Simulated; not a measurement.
# Ir: a listed cell, distorted in several ways, part 2 of 2

How do energy, forces, pressure and gap of Ir change under moves of single atoms, swapped elements, other functionals? Each case is one self-consistent run.

DFT PBEsol, scalar-relativistic, plane waves, PAW. The steps go on from the part before.

### Step 5. One atom moved

What differs from the listed cell: atom 1 (Ir) moved by 0.04 Å.

File input.yaml:

```yaml
crystal:
  lattice:
    - [2.7513778946, 0.0, 0.0]
    - [-1.3756889473, 2.3827631521, 0.0]
    - [0.0, 0.0, 4.46229]
  atoms:
    - { symbol: Ir, position: [0.66666667, 0.33333333, 0.7600845082] }
    - { symbol: Ir, position: [0.33333333, 0.66666667, 0.25] }
basis:
  ecutwfc: 420
kpoints:
  mp_grid: { grid: [15, 15, 8] }
hamiltonian:
  xc: pbesol
scf:
  occupations: { method: gaussian, width: 0.1 }
output:
  forces: true
  stress: true
  eigenvalues: true
```

Run with:

```
> dft run input.yaml --threads 1 --pin off --max-ram 1331MiB --backend cpu --events-out ev --progress --plain --runs-dir out
```

What it wrote:

```text
Warning: RAYON_NUM_THREADS=1 ignored (pool sized by the plan → 1); use --threads N
Engine: dft, aarch64-unknown-linux-gnu
Pseudopotentials: kind: paw
Pseudopotential: Ir, paw, valence charge 17, recommended cutoff 420 eV (normal), Ir.paw
Functional definition: PBEsol
  exchange = pbesol_x
  correlation = pbesol_c
Crystal: 2 atoms, lattice volume = 29.254 Å³
Basis set: ecut = 420 eV, 573 PW (Γ), exchange–correlation on 40×40×60 points (8 copies of the dense FFT grid, shifted against one another)
Bands: 21, of which v1, the nominal top of the filled ones, is band 17 counted from 1 (16 counted from 0)
Symmetry: 12 space group operations
Space group: P-3m1 (ITA 164), of the structure as read, at distance tolerance 3.1e-5 Å
k-points: 192 of 1800
Non-local potential: Ir, projectors of the file, l = 0: 3, l = 1: 2, l = 2: 2, l = 3: 1
PAW form: soft (Blöchl's): semilocal exchange-correlation on the pseudo side does not see the compensation charge
PAW frozen core: Ir, regenerated for the run's functional, and the local potential with it (the file was generated under x = pbe(κ = 0.804, μ = 0.2195149727645171), c = pbe(β = 0.06672455060314922))
PAW one-centre angular grid: Ir, 590 points (default); XC on 64 Gauss nodes
Initial density: superposition of atomic densities (neutral atoms: chi_scale 0, normalization atom), corrected by the library's trained network
Initial wavefunctions: pseudopotential atomic-orbital guess
Functional: x = pbesol(κ = 0.804, μ = 0.12345679012345678), c = pbesol(β = 0.046)
SCF iter   1: F=—  HF=-23597.870352 eV  |F-HF|=—  |Δ(HF+E_count)|=         —  Δρ=1.08e-2  dr2=1.90e-2  ethr=1.77e-3  ⟨swp⟩=4.5  Hψ=15370  notcnv=0
preconditioner: auto → none  [metal: Δε(μ)=0.008 eV  Ē_g=7.765 eV  σ=0.100 eV  W_gap=0.05  n_scr=8 (ndim 8)  ℏωp=29.1 eV  f_vac=0.000  D(μ)=2.57/eV (n_scr^D=34)  sad-step TF]
SCF iter   2: F=—  HF=-23597.869369 eV  |F-HF|=—  |Δ(HF+E_count)|=   9.83e-4  Δρ=6.13e-3  dr2=6.14e-3  ethr=5.58e-5  ⟨swp⟩=1.1  Hψ=5738  notcnv=0
SCF iter   3: F=—  HF=-23597.868633 eV  |F-HF|=—  |Δ(HF+E_count)|=   7.36e-4  Δρ=3.54e-4  dr2=2.86e-5  ethr=1.81e-5  ⟨swp⟩=2.0  Hψ=5646  notcnv=0
SCF iter   4: F=—  HF=-23597.868661 eV  |F-HF|=—  |Δ(HF+E_count)|=   2.75e-5  Δρ=2.51e-4  dr2=6.80e-5  ethr=8.41e-8  ⟨swp⟩=2.1  Hψ=6891  notcnv=0
SCF iter   5: F=—  HF=-23597.868643 eV  |F-HF|=—  |Δ(HF+E_count)|=   1.78e-5  Δρ=3.82e-5  dr2=1.16e-6  ethr=8.41e-8  ⟨swp⟩=2.0  Hψ=5783  notcnv=0
SCF iter   6: F=-23597.868643 eV  HF=-23597.868643 eV  |F-HF|=4.71e-9  |Δ(HF+E_count)|=   2.94e-7  Δρ=4.38e-6  dr2=6.66e-9  ethr=2.94e-10  ⟨swp⟩=3.4  Hψ=15928  notcnv=0
SCF 1 converged in 6 iterations: F = -23597.868643 eV  dr2 = 6.66e-9
SCF converged after 6 iterations
Free energy (F): -23597.868643 eV
Harris-Foulkes:  -23597.868643 eV  (|F-HF|=4.71e-9)
Internal energy: -23597.855565 eV  (E = F + TS)
E sigma→0 (E₀):  -23597.862104 eV
Entropy (-TS):   -0.013078 eV (-6.539 meV/atom)
Fermi energy:    24.715332 eV
--- Per-component energies (eV) ---
  E_band       = -201.546415
  E_kinetic    = 1243.717411
  E_local      = -2213.062834  (includes V_loc(G=0)·N_el)
  E_nonlocal   = 151.455030
  E_hartree    = 841.473271
  E_xc         = -531.913919
  E_vxc        = -597.953892  (∫ρ·V_xc dr)
  E_paw        = -18177.169287  (= ΣΔE_a)
  E_vpaw       = -468.648380  (= ΣTr[D̂ρ^β])
  E_aug_tail   = 0.000109  (compensation charges beyond the density's cutoff)
  E_ewald      = -4912.885916
  E_core_change = 0.530570  (= ΣΔE_core)
  E_smearing   = -0.013078  (= −TS)
  E_closure    = 0.000000  (closes the sum)
  Σ components = -23597.868643   (vs F -23597.868643, Δ=0.00e0)
--- Forces (eV/Å), atoms counted from 1 ---
  atom   1  Ir    -0.00000000    -0.00000000    -0.51304935
  atom   2  Ir     0.00000000     0.00000000     0.51304935
  max |Σ_I F_I| component: 1.85e-17 eV/Å
--- Stress (GPa, compression-positive) ---
      -12.096855       0.000000      -0.000000
       -0.000000     -12.096855       0.000000
       -0.000000      -0.000000     -12.377716
  P = ⅓ Tr σ = -12.1905 GPa (-121.905 kbar)
--- Band table (eV; the first three rows and the last of 192) ---
  k-point 0: bands = ["-68.1942", "-68.1351", "-25.4023", "-24.7755", "-24.7755", "-24.6823", "-24.6701", "-24.6701", "13.7585", "16.8113", "20.9303", "21.0202", "21.0202", "21.6314", "21.6314", "22.4449", "22.4449", "23.9171", "24.9771", "24.9771", "31.4240"]
  k-point 1: bands = ["-68.1921", "-68.1373", "-25.3764", "-24.7717", "-24.7717", "-24.7103", "-24.6740", "-24.6740", "13.9294", "16.8172", "20.8501", "20.9452", "20.9452", "21.5500", "21.5500", "22.6455", "22.6455", "23.2865", "24.9716", "24.9716", "32.3118"]
  k-point 2: bands = ["-68.1860", "-68.1434", "-25.3023", "-24.7893", "-24.7608", "-24.7608", "-24.6849", "-24.6849", "14.4199", "16.7831", "20.6447", "20.8350", "20.8350", "21.3412", "21.3412", "22.0353", "23.1240", "23.1240", "24.9025", "24.9025", "34.3560"]
  k-point 191: bands = ["-68.1239", "-68.1239", "-25.2447", "-25.2447", "-25.1072", "-25.0711", "-24.8116", "-24.8116", "18.6318", "18.6318", "19.3062", "19.6116", "20.7021", "20.7021", "22.2426", "22.5651", "24.9947", "24.9947", "31.6267", "31.6267", "32.1908"]
```

It took 5.6 s on 1 thread of an Arm CPU, shared host; peak memory 0.36 GiB.

### Step 6. Variant: hubbard.sites [{species: Ir, l: d, u_eff: 4.0}], hubbard.double_counting amf

input.yaml, as its differences from that of step 5:

```diff
@@ -14,2 +14,3 @@
   xc: pbesol
+  hubbard: { sites: [{ species: Ir, l: d, u_eff: 4.0 }], double_counting: amf }
 scf:
@@ -18,3 +19,3 @@
   forces: true
+  eigenvalues: true
   stress: true
-  eigenvalues: true
```

Run with:

```
> dft run input.yaml --threads 1 --pin off --max-ram 1331MiB --backend cpu --events-out ev --progress --plain --runs-dir out
```

What it wrote:

```text
Warning: RAYON_NUM_THREADS=1 ignored (pool sized by the plan → 1); use --threads N
Ir: projections on atomic orbitals take those of the free atom [Kr 4d10 4f14] 5s2 5p6 5d7 6s2, of charge +0.00 (hamiltonian.pseudopotentials.projection_atoms); the dataset's partial waves leave at most 8.4e-5 of an orbital's norm unspanned inside its sphere
Engine: dft, aarch64-unknown-linux-gnu
Pseudopotentials: kind: paw
Pseudopotential: Ir, paw, valence charge 17, recommended cutoff 420 eV (normal), Ir.paw
Functional definition: PBEsol
  exchange = pbesol_x
  correlation = pbesol_c
Crystal: 2 atoms, lattice volume = 29.254 Å³
Basis set: ecut = 420 eV, 573 PW (Γ), exchange–correlation on 40×40×60 points (8 copies of the dense FFT grid, shifted against one another)
Bands: 21, of which v1, the nominal top of the filled ones, is band 17 counted from 1 (16 counted from 0)
Symmetry: 12 space group operations
Space group: P-3m1 (ITA 164), of the structure as read, at distance tolerance 3.1e-5 Å
k-points: 192 of 1800
Non-local potential: Ir, projectors of the file, l = 0: 3, l = 1: 2, l = 2: 2, l = 3: 1
PAW form: soft (Blöchl's): semilocal exchange-correlation on the pseudo side does not see the compensation charge
PAW frozen core: Ir, regenerated for the run's functional, and the local potential with it (the file was generated under x = pbe(κ = 0.804, μ = 0.2195149727645171), c = pbe(β = 0.06672455060314922))
PAW one-centre angular grid: Ir, 590 points (default); XC on 64 Gauss nodes
Initial density: superposition of atomic densities (chi_scale 0.1, normalization cell)
Initial wavefunctions: pseudopotential atomic-orbital guess
Functional: x = pbesol(κ = 0.804, μ = 0.12345679012345678), c = pbesol(β = 0.046)
iter 1 solved again at ethr=1.68e-3 eV; its pass at ethr=3.10e-3 eV (dr2=5.70e-1 eV) is discarded
SCF iter   1: F=—  HF=-23598.075610 eV  |F-HF|=—  |Δ(HF+E_count)|=         —  Δρ=4.61e-2  dr2=5.71e-1  ethr=1.68e-3  ⟨swp⟩=1.0  Hψ=20834  notcnv=0
preconditioner: auto → none  [metal: Δε(μ)=0.012 eV  Ē_g=7.823 eV  σ=0.100 eV  W_gap=0.07  n_scr=8 (ndim 8)  ℏωp=29.1 eV  f_vac=0.000  D(μ)=2.43/eV (n_scr^D=34)  sad-step TF]
SCF iter   2: F=—  HF=-23597.916093 eV  |F-HF|=—  |Δ(HF+E_count)|=   1.60e-1  Δρ=2.33e-2  dr2=1.33e-1  ethr=1.68e-3  ⟨swp⟩=3.0  Hψ=6377  notcnv=0
SCF iter   3: F=—  HF=-23597.874140 eV  |F-HF|=—  |Δ(HF+E_count)|=   4.20e-2  Δρ=2.62e-3  dr2=3.02e-3  ethr=3.91e-4  ⟨swp⟩=2.0  Hψ=6656  notcnv=0
SCF iter   4: F=—  HF=-23597.875251 eV  |F-HF|=—  |Δ(HF+E_count)|=   1.11e-3  Δρ=2.34e-3  dr2=5.35e-3  ethr=8.88e-6  ⟨swp⟩=2.1  Hψ=7132  notcnv=0
SCF iter   5: F=—  HF=-23597.873917 eV  |F-HF|=—  |Δ(HF+E_count)|=   1.33e-3  Δρ=5.08e-4  dr2=4.96e-5  ethr=8.88e-6  ⟨swp⟩=2.0  Hψ=5779  notcnv=0
SCF iter   6: F=—  HF=-23597.873937 eV  |F-HF|=—  |Δ(HF+E_count)|=   2.02e-5  Δρ=1.94e-4  dr2=5.86e-6  ethr=1.46e-7  ⟨swp⟩=2.0  Hψ=6478  notcnv=0
SCF iter   7: F=—  HF=-23597.873941 eV  |F-HF|=—  |Δ(HF+E_count)|=   3.97e-6  Δρ=4.27e-5  dr2=2.12e-7  ethr=1.72e-8  ⟨swp⟩=2.0  Hψ=5723  notcnv=0
SCF iter   8: F=-23597.873941 eV  HF=-23597.873941 eV  |F-HF|=2.58e-9  |Δ(HF+E_count)|=   1.87e-7  Δρ=7.08e-6  dr2=5.70e-9  ethr=2.94e-10  ⟨swp⟩=4.9  Hψ=14769  notcnv=0
SCF 1 converged in 8 iterations: F = -23597.873941 eV  dr2 = 5.70e-9
SCF converged after 8 iterations
Free energy (F): -23597.873941 eV
Harris-Foulkes:  -23597.873941 eV  (|F-HF|=2.58e-9)
Internal energy: -23597.861508 eV  (E = F + TS)
E sigma→0 (E₀):  -23597.867725 eV
Entropy (-TS):   -0.012433 eV (-6.216 meV/atom)
Fermi energy:    24.713518 eV
--- Per-component energies (eV) ---
  E_band       = -201.563765
  E_kinetic    = 1243.715096
  E_local      = -2213.059908  (includes V_loc(G=0)·N_el)
  E_nonlocal   = 151.460758
  E_hartree    = 841.472955
  E_xc         = -531.914805
  E_vxc        = -597.955017  (∫ρ·V_xc dr)
  E_hubbard    = -0.009410  (on-site DFT+U / exact-exchange correction)
  E_vhub       = -0.018817  (the Hubbard potential's part of the band-sum identity)
  E_paw        = -18177.170957  (= ΣΔE_a)
  E_vpaw       = -468.650885  (= ΣTr[D̂ρ^β])
  E_aug_tail   = 0.000109  (compensation charges beyond the density's cutoff)
  E_ewald      = -4912.885916
  E_core_change = 0.530570  (= ΣΔE_core)
  E_smearing   = -0.012433  (= −TS)
  E_closure    = 0.000000  (closes the sum)
  Σ components = -23597.873941   (vs F -23597.873941, Δ=0.00e0)
DFT+U double counting: amf (around mean field; hamiltonian.hubbard.double_counting)
--- Forces (eV/Å), atoms counted from 1 ---
  atom   1  Ir    -0.00000000    -0.00000000    -0.40756665
  atom   2  Ir     0.00000000     0.00000000     0.40756665
  max |Σ_I F_I| component: 9.25e-18 eV/Å
--- Stress (GPa, compression-positive) ---
      -12.285710      -0.000000      -0.000000
        0.000000     -12.285710       0.000000
       -0.000000      -0.000000     -11.831372
  P = ⅓ Tr σ = -12.1343 GPa (-121.343 kbar)
--- Band table (eV; the first three rows and the last of 192) ---
  k-point 0: bands = ["-68.1944", "-68.1342", "-25.4103", "-24.7717", "-24.7717", "-24.6905", "-24.6662", "-24.6662", "13.7587", "16.8732", "21.0039", "21.0086", "21.0086", "21.6373", "21.6373", "22.4017", "22.4017", "23.9152", "24.9521", "24.9522", "31.4338"]
  k-point 1: bands = ["-68.1922", "-68.1365", "-25.3844", "-24.7678", "-24.7678", "-24.7185", "-24.6701", "-24.6701", "13.9297", "16.8761", "20.9235", "20.9328", "20.9328", "21.5514", "21.5514", "22.6071", "22.6071", "23.2931", "24.9472", "24.9472", "32.3165"]
  k-point 2: bands = ["-68.1861", "-68.1428", "-25.3103", "-24.7974", "-24.7569", "-24.7569", "-24.6810", "-24.6810", "14.4208", "16.8319", "20.7166", "20.8211", "20.8211", "21.3380", "21.3380", "22.0577", "23.0899", "23.0899", "24.8799", "24.8799", "34.3563"]
  k-point 191: bands = ["-68.1241", "-68.1241", "-25.2452", "-25.2452", "-25.1038", "-25.0670", "-24.8153", "-24.8153", "18.6358", "18.6358", "19.2459", "19.6332", "20.6880", "20.6880", "22.2725", "22.5034", "25.0412", "25.0412", "31.6262", "31.6262", "32.1887"]
Occupation matrices written to <dir>
```

Wall time 12 s (1 thread of an Arm CPU, shared host); peak memory 0.41 GiB.

```
    run     ending                                        energy change  pressure (GPa)  gap (eV)  force (eV/Å)  cycles   time
 step 5  converged                                                    0           -12.2      0.00          0.51       6  5.6 s
variant  converged  -2.6 meV/atom (U changed: no physical gain or loss)           -12.1      0.00          0.41       8   12 s
```

Changing the Hubbard U moves the energy by -2.6 meV/atom, and the largest force goes from 0.51 to 0.41 eV/Å. The U term adds an energy of its own, so the shift says nothing about which run is better. Cost: 8 SCF cycles against 6, 12 s against 5.6 s.

### Step 7. Forces of step 5

Sizes of the forces (eV/Å): Ir1 0.51, Ir2 0.51.

### Step 8. Functional and cell changed: LDA

Against the listed cell: strain xx, yy, zz, yz, xz, xy = -3.7, -3.7, -3.7, +0.0, +0.0, +0.0 %.

File input.yaml:

```yaml
crystal:
  lattice:
    - [2.6486139302, 0.0, 0.0]
    - [-1.3243069651, 2.2937669484, 0.0]
    - [0.0, 0.0, 4.2956234685]
  atoms:
    - { symbol: Ir, position: [0.66666667, 0.33333333, 0.75] }
    - { symbol: Ir, position: [0.33333333, 0.66666667, 0.25] }
basis:
  ecutwfc: 420
kpoints:
  mp_grid: { grid: [18, 18, 10] }
hamiltonian:
  xc: lda
scf:
  occupations: { method: gaussian, width: 0.1 }
output:
  forces: true
  stress: true
  eigenvalues: true
```

Run with:

```
> dft run input.yaml --threads 1 --pin off --max-ram 1331MiB --backend cpu --events-out ev --progress --plain --runs-dir out
```

What it wrote:

```text
Warning: RAYON_NUM_THREADS=1 ignored (pool sized by the plan → 1); use --threads N
Engine: dft, aarch64-unknown-linux-gnu
Pseudopotentials: kind: paw
Pseudopotential: Ir, paw, valence charge 17, recommended cutoff 420 eV (normal), Ir.paw
Functional definition: SPW92
  exchange = slater_x
  correlation = pw_c
Crystal: 2 atoms, lattice volume = 26.097 Å³
Basis set: ecut = 420 eV, 537 PW (Γ)
Bands: 21, of which v1, the nominal top of the filled ones, is band 17 counted from 1 (16 counted from 0)
Symmetry: 24 space group operations
Space group: P63/mmc (ITA 194), of the structure as read, at distance tolerance 3.0e-5 Å
k-points: 222 of 3240
Non-local potential: Ir, projectors of the file, l = 0: 3, l = 1: 2, l = 2: 2, l = 3: 1
PAW form: soft (Blöchl's): semilocal exchange-correlation on the pseudo side does not see the compensation charge
PAW frozen core: Ir, regenerated for the run's functional, and the local potential with it (the file was generated under x = pbe(κ = 0.804, μ = 0.2195149727645171), c = pbe(β = 0.06672455060314922))
PAW one-centre angular grid: Ir, 590 points (default); XC on 64 Gauss nodes
Initial density: superposition of atomic densities (neutral atoms: chi_scale 0, normalization atom), corrected by the library's trained network
Initial wavefunctions: pseudopotential atomic-orbital guess
Functional: x = slater, c = lda
SCF iter   1: F=—  HF=-23326.486542 eV  |F-HF|=—  |Δ(HF+E_count)|=         —  Δρ=9.99e-3  dr2=6.09e-3  ethr=1.77e-3  ⟨swp⟩=5.0  Hψ=18844  notcnv=0
preconditioner: auto → none  [metal: Δε(μ)=0.009 eV  Ē_g=8.910 eV  σ=0.100 eV  W_gap=0.05  n_scr=8 (ndim 8)  ℏωp=30.8 eV  f_vac=0.000  D(μ)=1.75/eV (n_scr^D=22)  sad-step TF]
SCF iter   2: F=—  HF=-23326.487830 eV  |F-HF|=—  |Δ(HF+E_count)|=   1.29e-3  Δρ=5.65e-3  dr2=1.96e-3  ethr=1.79e-5  ⟨swp⟩=1.9  Hψ=7489  notcnv=0
SCF iter   3: F=—  HF=-23326.488195 eV  |F-HF|=—  |Δ(HF+E_count)|=   3.66e-4  Δρ=2.74e-4  dr2=1.05e-5  ethr=5.76e-6  ⟨swp⟩=2.1  Hψ=6570  notcnv=0
SCF iter   4: F=—  HF=-23326.488193 eV  |F-HF|=—  |Δ(HF+E_count)|=   2.22e-6  Δρ=8.51e-5  dr2=7.35e-7  ethr=3.08e-8  ⟨swp⟩=2.3  Hψ=7997  notcnv=0
iter 5 did not close the SCF: its close was put off for the readings that it lacked (scf_convergence_deferred on its scf_iter line)
SCF iter   5: F=-23326.488193 eV  HF=-23326.488193 eV  |F-HF|=5.60e-9  |Δ(HF+E_count)|=   1.21e-8  Δρ=1.89e-5  dr2=2.82e-8  ethr=2.16e-9  ⟨swp⟩=2.1  Hψ=6705  notcnv=0
SCF iter   6: F=-23326.488193 eV  HF=-23326.488193 eV  |F-HF|=1.40e-9  |Δ(HF+E_count)|=   2.84e-9  Δρ=4.85e-6  dr2=2.44e-9  ethr=8.29e-11  ⟨swp⟩=2.6  Hψ=15202  notcnv=0
SCF 1 converged in 6 iterations: F = -23326.488193 eV  dr2 = 2.44e-9
SCF converged after 6 iterations
Free energy (F): -23326.488193 eV
Harris-Foulkes:  -23326.488193 eV  (|F-HF|=1.40e-9)
Internal energy: -23326.479478 eV  (E = F + TS)
E sigma→0 (E₀):  -23326.483835 eV
Entropy (-TS):   -0.008716 eV (-4.358 meV/atom)
Fermi energy:    28.336112 eV
--- Per-component energies (eV) ---
  E_band       = -97.306586
  E_kinetic    = 1256.239683
  E_local      = -1957.640299  (includes V_loc(G=0)·N_el)
  E_nonlocal   = 160.298963
  E_hartree    = 762.921078
  E_xc         = -536.437996
  E_vxc        = -604.445520  (∫ρ·V_xc dr)
  E_paw        = -17907.479852  (= ΣΔE_a)
  E_vpaw       = -477.599567  (= ΣTr[D̂ρ^β])
  E_aug_tail   = 0.000104  (compensation charges beyond the density's cutoff)
  E_ewald      = -5105.204363
  E_core_change = 0.823204  (= ΣΔE_core)
  E_smearing   = -0.008716  (= −TS)
  E_closure    = 0.000000  (closes the sum)
  Σ components = -23326.488193   (vs F -23326.488193, Δ=0.00e0)
--- Forces (eV/Å), atoms counted from 1 ---
  atom   1  Ir     0.00000000    -0.00000000     0.00000000
  atom   2  Ir     0.00000000     0.00000000     0.00000000
  max |Σ_I F_I| component: 9.25e-18 eV/Å
--- Stress (GPa, compression-positive) ---
       29.536182      -0.000000       0.000000
        0.000000      29.536182       0.000000
        0.000000       0.000000      30.025982
  P = ⅓ Tr σ = 29.6994 GPa (296.994 kbar)
--- Band table (eV; the first three rows and the last of 222) ---
  k-point 0: bands = ["-64.9879", "-64.8883", "-22.3798", "-21.4508", "-21.4508", "-21.3078", "-21.2988", "-21.2988", "16.1589", "19.1918", "23.8218", "23.9279", "23.9279", "24.6871", "24.6871", "25.6070", "25.6070", "27.3217", "28.6379", "28.6379", "36.1455"]
  k-point 1: bands = ["-64.9854", "-64.8908", "-22.3549", "-21.4471", "-21.4471", "-21.3355", "-21.3025", "-21.3025", "16.2837", "19.2078", "23.7609", "23.8685", "23.8685", "24.6183", "24.6183", "25.7689", "25.7689", "26.8732", "28.6401", "28.6401", "36.7514"]
  k-point 2: bands = ["-64.9784", "-64.8979", "-22.2822", "-21.4364", "-21.4364", "-21.4154", "-21.3134", "-21.3134", "16.6464", "19.2357", "23.5979", "23.7577", "23.7577", "24.4379", "24.4379", "25.8354", "26.1774", "26.1774", "28.6142", "28.6142", "38.2698"]
  k-point 221: bands = ["-64.8682", "-64.8682", "-22.1510", "-22.1510", "-21.9257", "-21.9257", "-21.5011", "-21.5011", "21.1818", "21.1818", "22.1371", "22.1371", "23.6614", "23.6614", "25.5486", "25.5486", "28.6684", "28.6684", "36.0699", "36.0699", "36.8529"]
```

Run time: 5.7 s. Hardware: 1 thread of an Arm CPU, shared host; peak memory 0.36 GiB.

### Step 9. Summary of results

This closing draws on all 2 parts.

| step | case | energy (meV/atom) | pressure (GPa) | largest force (eV/Å) | gap on the mesh (eV) |
| --- | --- | --- | --- | --- | --- |
| 2 | functional and cell changed: r2SCAN | n/a | -10.2 | 0.00 | 0.00 |
| 4 | substitution of an element, cell strained: Ir → Co | n/a | -25.3 | 0.00 | 0.00 |
| 5 | one atom moved | +0.0 | -12.2 | 0.51 | 0.00 |
| 8 | functional and cell changed: LDA | n/a | 29.7 | 0.00 | 0.00 |

Energies are counted from step 5, with the smearing taken to zero. Other atoms or functionals have another zero of energy (n/a). A gap of 0.00 means none on the mesh at this level.

In words: The runs treat Ir without spin-orbit coupling.
